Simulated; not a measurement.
# LaBi2ClO4: from the listed structure to its properties, part 2 of 2

The task, for LaBi2ClO4: relax cell and atoms.

DFT PBE+D3(BJ), scalar-relativistic, plane waves, PAW.

### Step 3. Full relaxation

File input.yaml:

```yaml
crystal:
  lattice:
    - [3.988897, 0.0, 0.0]
    - [0.0, 3.988897, 0.0]
    - [0.0, 0.0, 9.333185]
  atoms:
    - { symbol: La, position: [0.0, 0.0, 0.0] }
    - { symbol: Bi, position: [0.5, 0.5, 0.278377] }
    - { symbol: Bi, position: [0.5, 0.5, 0.721623] }
    - { symbol: Cl, position: [0.0, 0.0, 0.5] }
    - { symbol: O, position: [0.0, 0.5, 0.161656] }
    - { symbol: O, position: [0.0, 0.5, 0.838344] }
    - { symbol: O, position: [0.5, 0.0, 0.161656] }
    - { symbol: O, position: [0.5, 0.0, 0.838344] }
basis:
  ecutwfc: 420
kpoints:
  mp_grid: { grid: [8, 8, 4] }
hamiltonian:
  xc: pbe
  dispersion: d3bj
scf:
  occupations: { method: gaussian, width: 0.02 }
output:
  forces: true
  stress: true
  eigenvalues: true
  write_density: true
  write_potential: true
  elf: true
  volumetric_format: npy
relax:
  adjacent_minimum: "off"
  f_tol: 0.005
  max_steps: 80
  cell: { stress_tol: 0.05 }
```

Run with:

```bash
$ dft run input.yaml --threads 2 --pin off --max-ram 5120MiB --backend cpu --events-out ev --progress --plain --runs-dir out
```

The log of the run:

```text
Warning: RAYON_NUM_THREADS=2 ignored (pool sized by the plan → 2); use --threads N
Engine: dft, x86_64-unknown-linux-gnu
Pseudopotentials: kind: paw
Pseudopotential: La, paw, valence charge 11, recommended cutoff 420 eV (normal), La.paw
Pseudopotential: Bi, paw, valence charge 15, recommended cutoff 420 eV (normal), Bi.paw
Pseudopotential: Cl, paw, valence charge 7, recommended cutoff 420 eV (normal), Cl.paw
Pseudopotential: O, paw, valence charge 6, recommended cutoff 420 eV (normal), O.paw
Functional definition: PBE
  parameter kappa = 0.804
  parameter beta = 0.06672455060314922
  exchange = pbe_x(kappa = kappa, mu = beta*pi^2/3)
  correlation = pbe_c(beta = beta)
Crystal: 8 atoms, lattice volume = 148.503 Å³
Basis set: ecut = 420 eV, 2927 PW (Γ), exchange–correlation on 54×54×128 points (8 copies of the dense FFT grid, shifted against one another)
Bands: 44, of which v1, the nominal top of the filled ones, is band 36 counted from 1 (35 counted from 0)
Symmetry: 16 space group operations
Space group: P4/mmm (ITA 123), of the structure as read, at distance tolerance 5.3e-5 Å
k-points: 45 of 256
Non-local potential: La, projectors of the file, l = 0: 3, l = 1: 2, l = 2: 2, l = 3: 3
Non-local potential: Bi, projectors of the file, l = 0: 2, l = 1: 2, l = 2: 2, l = 3: 2
Non-local potential: Cl, projectors of the file, l = 0: 2, l = 1: 2, l = 2: 2
Non-local potential: O, projectors of the file, l = 0: 2, l = 1: 2, l = 2: 1
PAW form: soft (Blöchl's): semilocal exchange-correlation on the pseudo side does not see the compensation charge
PAW one-centre angular grid: La, 590 points (default); XC on 64 Gauss nodes
PAW one-centre angular grid: Bi, 590 points (default); XC on 64 Gauss nodes
PAW one-centre angular grid: Cl, 110 points (default); XC on 64 Gauss nodes
PAW one-centre angular grid: O, 110 points (default); XC on 64 Gauss nodes
Initial density: superposition of atomic densities (neutral atoms: chi_scale 0, normalization atom), corrected by the library's trained network
Initial wavefunctions: pseudopotential atomic-orbital guess
Functional: x = pbe(κ = 0.804, μ = 0.2195149727645171), c = pbe(β = 0.06672455060314922)
SCF iter   1: F=—  HF=-34400.416186 eV  |F-HF|=—  |Δ(HF+E_count)|=         —  Δρ=1.29e-3  dr2=1.01e-3  ethr=1.77e-3  ⟨swp⟩=5.5  Hψ=8086  notcnv=0
preconditioner: auto → Resta (q_TF=auto, 2.418 Å⁻¹)  ε∞=3.6  [insulator: Δε(μ)=1.356 eV  Ē_g=15.719 eV  σ=0.020 eV  W_gap=1.00  n_scr=38 (ndim 8)  ℏωp=25.5 eV  f_vac=0.017  D(μ)=0.00/eV (n_scr^D=0)  ε∞_Penn≈3.6]
SCF iter   2: F=—  HF=-34400.417507 eV  |F-HF|=—  |Δ(HF+E_count)|=   1.32e-3  Δρ=6.95e-4  dr2=2.35e-4  ethr=1.40e-6  ⟨swp⟩=2.9  Hψ=4953  notcnv=0  defer=144
SCF iter   3: F=—  HF=-34400.418045 eV  |F-HF|=—  |Δ(HF+E_count)|=   5.39e-4  Δρ=3.43e-4  dr2=1.40e-4  ethr=3.27e-7  ⟨swp⟩=2.0  Hψ=3375  notcnv=0  defer=144
SCF iter   4: F=—  HF=-34400.418070 eV  |F-HF|=—  |Δ(HF+E_count)|=   2.48e-5  Δρ=6.26e-5  dr2=7.40e-6  ethr=1.95e-7  ⟨swp⟩=2.0  Hψ=2582  notcnv=0  defer=144
SCF iter   5: F=—  HF=-34400.418229 eV  |F-HF|=—  |Δ(HF+E_count)|=   1.59e-4  Δρ=2.58e-5  dr2=9.97e-7  ethr=1.03e-8  ⟨swp⟩=2.1  Hψ=2893  notcnv=0  defer=144
SCF iter   6: F=—  HF=-34400.418231 eV  |F-HF|=—  |Δ(HF+E_count)|=   1.74e-6  Δρ=7.72e-6  dr2=1.02e-7  ethr=1.38e-9  ⟨swp⟩=2.0  Hψ=3135  notcnv=0  defer=144
SCF iter   7: F=-34400.418231 eV  HF=-34400.418231 eV  |F-HF|=8.64e-9  |Δ(HF+E_count)|=   1.69e-7  Δρ=1.80e-6  dr2=5.48e-9  ethr=1.39e-10  ⟨swp⟩=14.4  Hψ=15635  notcnv=0
SCF 1 converged in 7 iterations: F = -34400.418231 eV  dr2 = 5.48e-9
relax step   1: F+E_penalty+E_count = -34400.41823120 eV  Δ(F+E_penalty+E_count) = +0.000e0 eV  max|allowed force component| = 1.122e-1 eV/Å  Δτ_max = 0.0000 Å  P = -2.275 GPa  Ω = 148.503 Å³  (7 SCF iters, dr2 threshold 1.00e-7 eV, accepted)
Crystal: 8 atoms, lattice volume = 140.864 Å³
Basis set: ecut = 420 eV, 2775 PW (Γ), exchange–correlation on 54×54×128 points (8 copies of the dense FFT grid, shifted against one another)
Initial density: handed on by an earlier stage of this run
Initial wavefunctions: those handed on with the density
iter 1 solved again at ethr=1.75e-4 eV; its pass at ethr=3.10e-3 eV (dr2=1.26e-1 eV) is discarded
SCF iter   1: F=—  HF=-34400.515186 eV  |F-HF|=—  |Δ(HF+E_count)|=         —  Δρ=8.81e-3  dr2=1.28e-1  ethr=1.75e-4  ⟨swp⟩=2.3  Hψ=11054  notcnv=0
preconditioner: auto → Resta (q_TF=auto, 2.440 Å⁻¹)  ε∞=3.7  [insulator: Δε(μ)=1.323 eV  Ē_g=15.793 eV  σ=0.020 eV  W_gap=1.00  n_scr=38 (ndim 8)  ℏωp=26.2 eV  f_vac=0.014  D(μ)=0.00/eV (n_scr^D=0)  ε∞_Penn≈3.7]
SCF iter   2: F=—  HF=-34400.489006 eV  |F-HF|=—  |Δ(HF+E_count)|=   2.62e-2  Δρ=4.87e-3  dr2=2.22e-2  ethr=1.75e-4  ⟨swp⟩=4.1  Hψ=3464  notcnv=0  defer=7
SCF iter   3: F=—  HF=-34400.485788 eV  |F-HF|=—  |Δ(HF+E_count)|=   3.22e-3  Δρ=2.15e-3  dr2=6.82e-3  ethr=3.08e-5  ⟨swp⟩=3.7  Hψ=3884  notcnv=0  defer=100
SCF iter   4: F=—  HF=-34400.485067 eV  |F-HF|=—  |Δ(HF+E_count)|=   7.21e-4  Δρ=6.40e-4  dr2=6.43e-4  ethr=9.47e-6  ⟨swp⟩=2.7  Hψ=3128  notcnv=0  defer=103
SCF iter   5: F=—  HF=-34400.485274 eV  |F-HF|=—  |Δ(HF+E_count)|=   2.07e-4  Δρ=1.47e-4  dr2=3.18e-5  ethr=8.93e-7  ⟨swp⟩=2.0  Hψ=3196  notcnv=0  defer=105
SCF iter   6: F=—  HF=-34400.485293 eV  |F-HF|=—  |Δ(HF+E_count)|=   1.81e-5  Δρ=4.75e-5  dr2=2.54e-6  ethr=4.42e-8  ⟨swp⟩=2.0  Hψ=3114  notcnv=0  defer=105
SCF iter   7: F=-34400.485296 eV  HF=-34400.485296 eV  |F-HF|=1.26e-7  |Δ(HF+E_count)|=   2.90e-6  Δρ=1.10e-5  dr2=2.45e-7  ethr=1.11e-9  ⟨swp⟩=15.9  Hψ=20561  notcnv=0
the search or the solves at the SCF's close seem to have found levels that the self-consistency loop had missed (the run counts 1). By its estimate they hold under 1e-12 electrons; where the run keeps them, the occupations were computed again with them
SCF 2 converged in 7 iterations: F = -34400.485296 eV  dr2 = 2.45e-7
relax step   2: F+E_penalty+E_count = -34400.48529563 eV  Δ(F+E_penalty+E_count) = -6.706e-2 eV  max|allowed force component| = 7.252e-2 eV/Å  Δτ_max = 0.0920 Å  P = +0.643 GPa  Ω = 140.864 Å³  energy of the carried Pulay correction = +1.686e-2 eV  (7 SCF iters, dr2 threshold 8.00e-7 eV, accepted)
Crystal: 8 atoms, lattice volume = 141.775 Å³
Basis set: ecut = 420 eV, 2767 PW (Γ), exchange–correlation on 54×54×128 points (8 copies of the dense FFT grid, shifted against one another)
iter 1 solved again at ethr=6.07e-6 eV; its pass at ethr=3.10e-3 eV (dr2=4.37e-3 eV) is discarded
SCF iter   1: F=—  HF=-34400.489574 eV  |F-HF|=—  |Δ(HF+E_count)|=         —  Δρ=2.13e-3  dr2=4.44e-3  ethr=6.07e-6  ⟨swp⟩=2.8  Hψ=12112  notcnv=0
preconditioner: auto → Resta (q_TF=auto, 2.437 Å⁻¹)  ε∞=3.7  [insulator: Δε(μ)=1.223 eV  Ē_g=15.859 eV  σ=0.020 eV  W_gap=1.00  n_scr=38 (ndim 8)  ℏωp=26.1 eV  f_vac=0.016  D(μ)=0.00/eV (n_scr^D=0)  ε∞_Penn≈3.7]
SCF iter   2: F=—  HF=-34400.488623 eV  |F-HF|=—  |Δ(HF+E_count)|=   9.50e-4  Δρ=9.68e-4  dr2=7.91e-4  ethr=6.07e-6  ⟨swp⟩=2.2  Hψ=3817  notcnv=0
SCF iter   3: F=—  HF=-34400.488772 eV  |F-HF|=—  |Δ(HF+E_count)|=   1.48e-4  Δρ=3.68e-4  dr2=2.01e-4  ethr=1.10e-6  ⟨swp⟩=2.0  Hψ=3510  notcnv=0
SCF iter   4: F=—  HF=-34400.488768 eV  |F-HF|=—  |Δ(HF+E_count)|=   3.42e-6  Δρ=1.76e-4  dr2=4.18e-5  ethr=2.79e-7  ⟨swp⟩=2.0  Hψ=2774  notcnv=0
SCF iter   5: F=—  HF=-34400.488773 eV  |F-HF|=—  |Δ(HF+E_count)|=   4.94e-6  Δρ=4.57e-5  dr2=3.71e-6  ethr=5.81e-8  ⟨swp⟩=2.0  Hψ=3265  notcnv=0
SCF iter   6: F=-34400.488775 eV  HF=-34400.488775 eV  |F-HF|=8.42e-8  |Δ(HF+E_count)|=   1.51e-6  Δρ=9.66e-6  dr2=1.92e-7  ethr=1.11e-9  ⟨swp⟩=13.2  Hψ=20152  notcnv=0
SCF 3 converged in 6 iterations: F = -34400.488775 eV  dr2 = 1.92e-7
relax step   3: F+E_penalty+E_count = -34400.48877470 eV  Δ(F+E_penalty+E_count) = -3.479e-3 eV  max|allowed force component| = 9.156e-2 eV/Å  Δτ_max = 0.0183 Å  P = +0.237 GPa  Ω = 141.775 Å³  energy of the carried Pulay correction = +1.480e-2 eV  (6 SCF iters, dr2 threshold 8.00e-7 eV, accepted)
[... 9 lines left out ...]
relax step   4: F+E_penalty+E_count = -34400.48907036 eV  Δ(F+E_penalty+E_count) = -2.957e-4 eV  max|allowed force component| = 3.144e-2 eV/Å  Δτ_max = 0.0067 Å  P = -0.227 GPa  Ω = 142.221 Å³  energy of the carried Pulay correction = +1.380e-2 eV  (5 SCF iters, dr2 threshold 8.00e-7 eV, accepted)
[... 9 lines left out ...]
relax step   5: F+E_penalty+E_count = -34400.48995888 eV  Δ(F+E_penalty+E_count) = -8.885e-4 eV  max|allowed force component| = 4.569e-3 eV/Å  Δτ_max = 0.0032 Å  P = +0.003 GPa  Ω = 141.992 Å³  energy of the carried Pulay correction = +1.431e-2 eV  (5 SCF iters, dr2 threshold 1.35e-7 eV, accepted)
[... 11 lines left out ...]
relax step   6: F+E_penalty+E_count = -34400.47902778 eV  Δ(F+E_penalty+E_count) = +1.093e-2 eV  max|allowed force component| = 5.341e-3 eV/Å  Δτ_max = 0.0000 Å  P = -0.131 GPa  Ω = 141.992 Å³  stress off target by 1.76e-1 GPa  SCF on the basis re-selected at this cell (its energy is not comparable with the rows above)  (7 SCF iters)
[... 11 lines left out ...]
relax step   7: F+E_penalty+E_count = -34400.48003473 eV  Δ(F+E_penalty+E_count) = -1.007e-3 eV  max|allowed force component| = 4.421e-3 eV/Å  Δτ_max = 0.0047 Å  P = +0.005 GPa  Ω = 141.621 Å³  energy of the carried Pulay correction = +8.349e-4 eV  (6 SCF iters, dr2 threshold 7.79e-8 eV, accepted)
iter 1 solved again at ethr=2.24e-8 eV; its pass at ethr=3.10e-3 eV (dr2=1.61e-5 eV) is discarded
SCF iter   1: F=—  HF=-34400.479092 eV  |F-HF|=—  |Δ(HF+E_count)|=         —  Δρ=1.89e-5  dr2=8.15e-8  ethr=2.24e-8  ⟨swp⟩=4.0  Hψ=15788  notcnv=0
preconditioner: auto → Resta (q_TF=auto, 2.437 Å⁻¹)  ε∞=3.7  [insulator: Δε(μ)=1.249 eV  Ē_g=15.850 eV  σ=0.020 eV  W_gap=1.00  n_scr=38 (ndim 8)  ℏωp=26.1 eV  f_vac=0.017  D(μ)=0.00/eV (n_scr^D=0)  ε∞_Penn≈3.7]
SCF iter   2: F=—  HF=-34400.479246 eV  |F-HF|=—  |Δ(HF+E_count)|=   1.54e-4  Δρ=9.29e-6  dr2=3.01e-8  ethr=1.13e-10  ⟨swp⟩=2.0  Hψ=3601  notcnv=0
SCF iter   3: F=—  HF=-34400.479246 eV  |F-HF|=—  |Δ(HF+E_count)|=   3.90e-8  Δρ=4.35e-6  dr2=5.20e-9  ethr=4.18e-11  ⟨swp⟩=2.0  Hψ=2650  notcnv=0
SCF iter   4: F=—  HF=-34400.479246 eV  |F-HF|=—  |Δ(HF+E_count)|=   1.16e-8  Δρ=3.86e-7  dr2=1.98e-10  ethr=7.22e-12  ⟨swp⟩=2.0  Hψ=3143  notcnv=0
SCF iter   5: F=-34400.479246 eV  HF=-34400.479246 eV  |F-HF|=6.55e-11  |Δ(HF+E_count)|=  2.62e-10  Δρ=1.49e-7  dr2=4.91e-11  ethr=1.00e-12  ⟨swp⟩=6.4  Hψ=10435  notcnv=0
SCF 8 converged in 5 iterations: F = -34400.479246 eV  dr2 = 4.91e-11
relax step   8: F+E_penalty+E_count = -34400.47924619 eV  Δ(F+E_penalty+E_count) = +7.885e-4 eV  max|allowed force component| = 4.368e-3 eV/Å  Δτ_max = 0.0000 Å  P = -0.001 GPa  Ω = 141.621 Å³  stress off target by 2.46e-3 GPa  SCF on the basis re-selected at this cell (its energy is not comparable with the rows above)  (5 SCF iters)
basis re-selected at this cell: Δ(F+E_penalty+E_count) = +7.885e-4 eV, ΔP = -0.006 GPa vs the last step (what re-selecting the basis moved, of the pressure what is left beyond the Pulay correction that the steps carried, after the strain that the cell walked since its last selection, with what the two solves' SCF thresholds leave and, on support functions, any second-order correction that the steps lacked; it is no measure of the basis error at this ecutwfc). This SCF's stress stands 2.46e-3 GPa from its target on what of the cell is left free (relax.cell.stress_tol is 5.00e-2 GPa) and its largest allowed force component is 4.37e-3 eV/Å (relax.f_tol is 5.00e-3 eV/Å): within both
SCF converged after 5 iterations
Free energy (F): -34400.479246 eV
Harris-Foulkes:  -34400.479246 eV  (|F-HF|=6.55e-11)
Internal energy: -34400.479246 eV  (E = F + TS)
E sigma→0 (E₀):  -34400.479246 eV
Fermi energy:    9.077838 eV
--- Per-component energies (eV) ---
  E_band       = -210.257354
  E_kinetic    = 1658.248784
  E_local      = -5235.203500  (includes V_loc(G=0)·N_el)
  E_nonlocal   = 1446.495669
  E_hartree    = 1818.934284
  E_xc         = -846.952922
  E_vxc        = -937.976667  (∫ρ·V_xc dr)
  E_paw        = -28036.663295  (= ΣΔE_a)
  E_vpaw       = -779.699142  (= ΣTr[D̂ρ^β])
  E_aug_tail   = 0.009002  (compensation charges beyond the density's cutoff)
  E_ewald      = -5203.227244
  E_disp       = -2.120025  (pairwise vdW)
  E_smearing   = -0.000000  (= −TS)
  E_closure    = 0.000000  (closes the sum)
  Σ components = -34400.479246   (vs F -34400.479246, Δ=0.00e0)
--- Forces (eV/Å), atoms counted from 1 ---
  atom   1  La     0.00000000     0.00000000     0.00000000
  atom   2  Bi     0.00000000     0.00000000    -0.00436783
  atom   3  Bi     0.00000000     0.00000000     0.00436783
  atom   4  Cl     0.00000000    -0.00000000     0.00000000
  atom   5  O      0.00000000     0.00000000     0.00103435
  atom   6  O      0.00000000     0.00000000    -0.00103435
  atom   7  O      0.00000000     0.00000000     0.00103435
  atom   8  O      0.00000000     0.00000000    -0.00103435
  max |Σ_I F_I| component: 6.94e-18 eV/Å
--- Stress (GPa, compression-positive) ---
       -0.002465       0.000000       0.000000
        0.000000      -0.002465       0.000000
        0.000000       0.000000       0.001577
  P = ⅓ Tr σ = -0.0011 GPa (-0.011 kbar)
--- Band table (eV; the first three rows and the last of 45) ---
  k-point 0: bands = ["-20.9379", "-13.4227", "-13.4201", "-13.3287", "-13.3033", "-13.2965", "-13.2965", "-13.2890", "-13.2890", "-13.1938", "-13.1932", "-9.4499", "-8.8454", "-7.1070", "-6.9232", "-5.1454", "-4.6821", "-4.6821", "-3.7817", "0.4941", "0.7903", "4.5639", "4.5639", "5.0093", "5.0093", "6.2124", "6.5340", "6.9317", "7.0727", "7.0727", "7.5194", "7.5194", "7.5518", "8.1377", "8.1377", "8.1656", "9.7021", "12.3800", "13.9745", "13.9745", "13.9925", "14.2534", "14.3102", "14.3102"]
  k-point 1: bands = ["-20.9379", "-13.4223", "-13.4204", "-13.3286", "-13.3034", "-13.2962", "-13.2962", "-13.2893", "-13.2893", "-13.1938", "-13.1932", "-9.4556", "-8.8368", "-7.1070", "-6.9232", "-5.1621", "-4.6821", "-4.6821", "-3.7636", "0.4872", "0.7885", "4.5275", "4.5275", "5.0617", "5.0617", "6.2148", "6.5947", "6.9213", "7.0502", "7.0502", "7.5245", "7.5245", "7.5462", "8.0493", "8.1315", "8.1315", "9.8688", "12.1363", "13.9503", "13.9503", "13.9925", "14.3182", "14.3268", "14.3268"]
  k-point 2: bands = ["-20.9379", "-13.4219", "-13.4209", "-13.3284", "-13.3035", "-13.2959", "-13.2959", "-13.2896", "-13.2896", "-13.1938", "-13.1932", "-9.4611", "-8.8283", "-7.1070", "-6.9232", "-5.1783", "-4.6821", "-4.6821", "-3.7459", "0.4801", "0.7868", "4.4971", "4.4971", "5.1091", "5.1091", "6.2172", "6.6621", "6.9118", "7.0275", "7.0275", "7.5294", "7.5294", "7.5413", "7.9339", "8.1253", "8.1253", "10.0501", "11.8866", "13.9333", "13.9333", "13.9925", "14.3180", "14.3294", "14.3294"]
  k-point 44: bands = ["-20.8072", "-13.3861", "-13.3861", "-13.3857", "-13.3857", "-13.2912", "-13.2655", "-13.2243", "-13.2209", "-13.2103", "-13.2098", "-8.4979", "-8.4979", "-7.7272", "-7.7272", "-4.8656", "-4.7923", "-3.9114", "-3.9114", "-1.5755", "-1.5051", "5.1942", "5.1942", "5.4277", "5.7199", "6.1530", "6.3214", "6.3214", "6.9135", "6.9135", "7.0464", "7.0979", "7.8826", "7.9610", "8.1394", "8.3410", "12.7786", "12.7786", "13.2629", "13.4251", "13.6737", "13.6737", "13.9904", "13.9904"]
--- Relaxed structure (6 steps of the walk, 6 accepted, 2 SCFs on fresh bases) ---
  F+E_penalty+E_count = -34400.47924619 eV   max|allowed force component| = 4.368e-3 eV/Å   (the final SCF, on the basis selected at the relaxed cell)
  cell:  # Å, volume = 141.6205 Å³
    - [3.958588735802977, 1.1651037853704453e-33, 0.0]
    - [8.749612084688558e-34, 3.958588735802977, 0.0]
    - [0.0, 0.0, 9.037441510160921]
  atoms:
    - { symbol: La, position: [7.093226278916818e-35, -1.607837248764859e-35, 1.2778300116563154e-19] }
    - { symbol: Bi, position: [0.49999999999999994, 0.49999999999999994, 0.28729198004615325] }
    - { symbol: Bi, position: [0.49999999999999994, 0.49999999999999994, 0.7127080199538467] }
    - { symbol: Cl, position: [-2.2237426464772044e-35, -1.0844650064982922e-36, 0.49999999999999994] }
    - { symbol: O, position: [8.410497631918837e-36, 0.49999999999999994, 0.16729963081224578] }
    - { symbol: O, position: [-5.038636598127118e-35, 0.49999999999999994, 0.8327003691877541] }
    - { symbol: O, position: [0.49999999999999994, -4.0455259807631945e-35, 0.16729963081224578] }
    - { symbol: O, position: [0.49999999999999994, 4.4038709394321927e-35, 0.8327003691877541] }
```

Run time: 52 s. Hardware: 2 threads of Intel Xeon 6975P-C (Granite Rapids), shared host; peak memory 0.63 GiB.

Relaxation path:

| step | E - E(step 1) (eV/cell) | largest force component (eV/Å) | pressure (GPa) | volume (Å³) |
| --- | --- | --- | --- | --- |
| 1 | 0.0000 | 0.1122 | -2.27 | 148.50 |
| 2 | -0.0671 | 0.0725 | 0.64 | 140.86 |
| 3 | -0.0705 | 0.0916 | 0.24 | 141.77 |
| 4 | -0.0708 | 0.0314 | -0.23 | 142.22 |
| 5 | -0.0717 | 0.0046 | 0.00 | 141.99 |
| 6 | -0.0608 | 0.0053 | -0.13 | 141.99 |
| 7 | -0.0618 | 0.0044 | 0.00 | 141.62 |
| 8 | -0.0610 | 0.0044 | 0.00 | 141.62 |

Step 1 is the start. Steps 6, 8 each repeat the geometry before them on a plane-wave basis chosen anew, so the energy can jump there without any move.

|  | before | after | change |
| --- | --- | --- | --- |
| a (Å) | 3.989 | 3.959 | -0.8 % |
| b (Å) | 3.989 | 3.959 | -0.8 % |
| c (Å) | 9.333 | 9.037 | -3.2 % |
| volume (Å³/atom) | 18.56 | 17.70 | -4.6 % |
| shortest distance (Å) | 2.273 | 2.257 | -0.7 % |
| space group (0.01 Å) | P4/mmm | P4/mmm | same |

The run keeps the 16 symmetry operations of the start, so it could not have lowered the symmetry.

Density in a lattice plane of the grid's cell (edges 3.96 and 9.04 Å, at 0.000 of the third edge), which holds La and Cl and O.

Ten even steps from ' ' (-0.27 e/Å³) to '@' (7.17 e/Å³):
```
::::..          ..::
....    ..--..    ..
      ..**@@**..    
      ..==%%==..    
        ......      
                    
                    
....              ..
::::..          ..::
  ::..          ..::
::::..          ..::
....              ..
                    
                    
        ......      
      ..==%%==..    
      ..**@@**..    
....    ..--..    ..
::::..          ..::
::::::          ::::
```
Columns run along the first of these edges and rows up along the second, over one cell in 10 and 20 even steps from the bottom left corner. Atoms in the plane (fractional): La at (0.00, 0.00), Cl at (1.00, 0.50), O at (0.50, 0.17), O at (0.50, 0.83).

ELF in the same plane.

Ten even steps from ' ' (0.01) to '@' (0.87):
```
++%%@@::::++::::@@%%
@@%%----@@@@@@----%%
::....%%@@==@@%%....
    --%%@@**@@%%--  
    ..++%%%%%%++..  
        ::--::      
**++..          ..++
@@@@%%--      --%%@@
%%@@@@##..  ..##@@@@
..##@@%%::  ::%%@@##
%%@@@@##..  ..##@@@@
@@@@%%--      --%%@@
**++..          ..++
        ::--::      
    ..++%%%%%%++..  
    --%%@@**@@%%--  
::....%%@@==@@%%....
@@%%----@@@@@@----%%
++%%@@::::++::::@@%%
  --@@==      ==@@--
```
Columns run along the first of these edges and rows up along the second, over one cell in 10 and 20 even steps from the bottom left corner. Atoms in the plane (fractional): La at (0.00, 0.00), Cl at (1.00, 0.50), O at (0.50, 0.17), O at (0.50, 0.83).

Both are smooth fields of the valence electrons: close to the nuclei they are not physical.

The highest ELF values outside the cores: 0.87 in the shell around Cl, 0.8 Å from Cl; 0.85 in the shell around O, 0.6 Å from O; 0.55 beside Bi, off the lines to its neighbours, 1.3 Å from Bi.

### Step 4. Summary of results

What follows sums up all 2 parts. Changes of volume or cell count from the first structure of part 1.

| quantity | value |
| --- | --- |
| relaxed cell | a = 3.959 Å, b = 3.959 Å, c = 9.037 Å, α = 90.00°, β = 90.00°, γ = 90.00° |
| space group (0.01 Å) | P4/mmm (No. 123) |
| volume | 17.70 Å³/atom |

What this shows: Relaxation lowered the volume by 4.6 %. The shape changed too: the edges of the input's cell moved by -0.8, -0.8, -3.2 %. A measured lattice constant a of LaBi2ClO4 is 3.9863 Å (300 K; ceramic; “Ultra-fast Oxygen Conduction in Sill\'en Oxychlorides”, 2024, arxiv:2406.07723); the calculated 3.959 Å misses it by -0.7 %. Against the measured lattice constant c of LaBi2ClO4, 9.1063 Å (300 K; ceramic; “Ultra-fast Oxygen Conduction in Sill\'en Oxychlorides”, 2024, arxiv:2406.07723), the calculated 9.037 Å is off by -0.8 %. That is the cell relaxed with PBE+D3(BJ), without thermal expansion or zero-point motion. These runs have no spin-orbit coupling; with Bi, La it would split and shift bands.
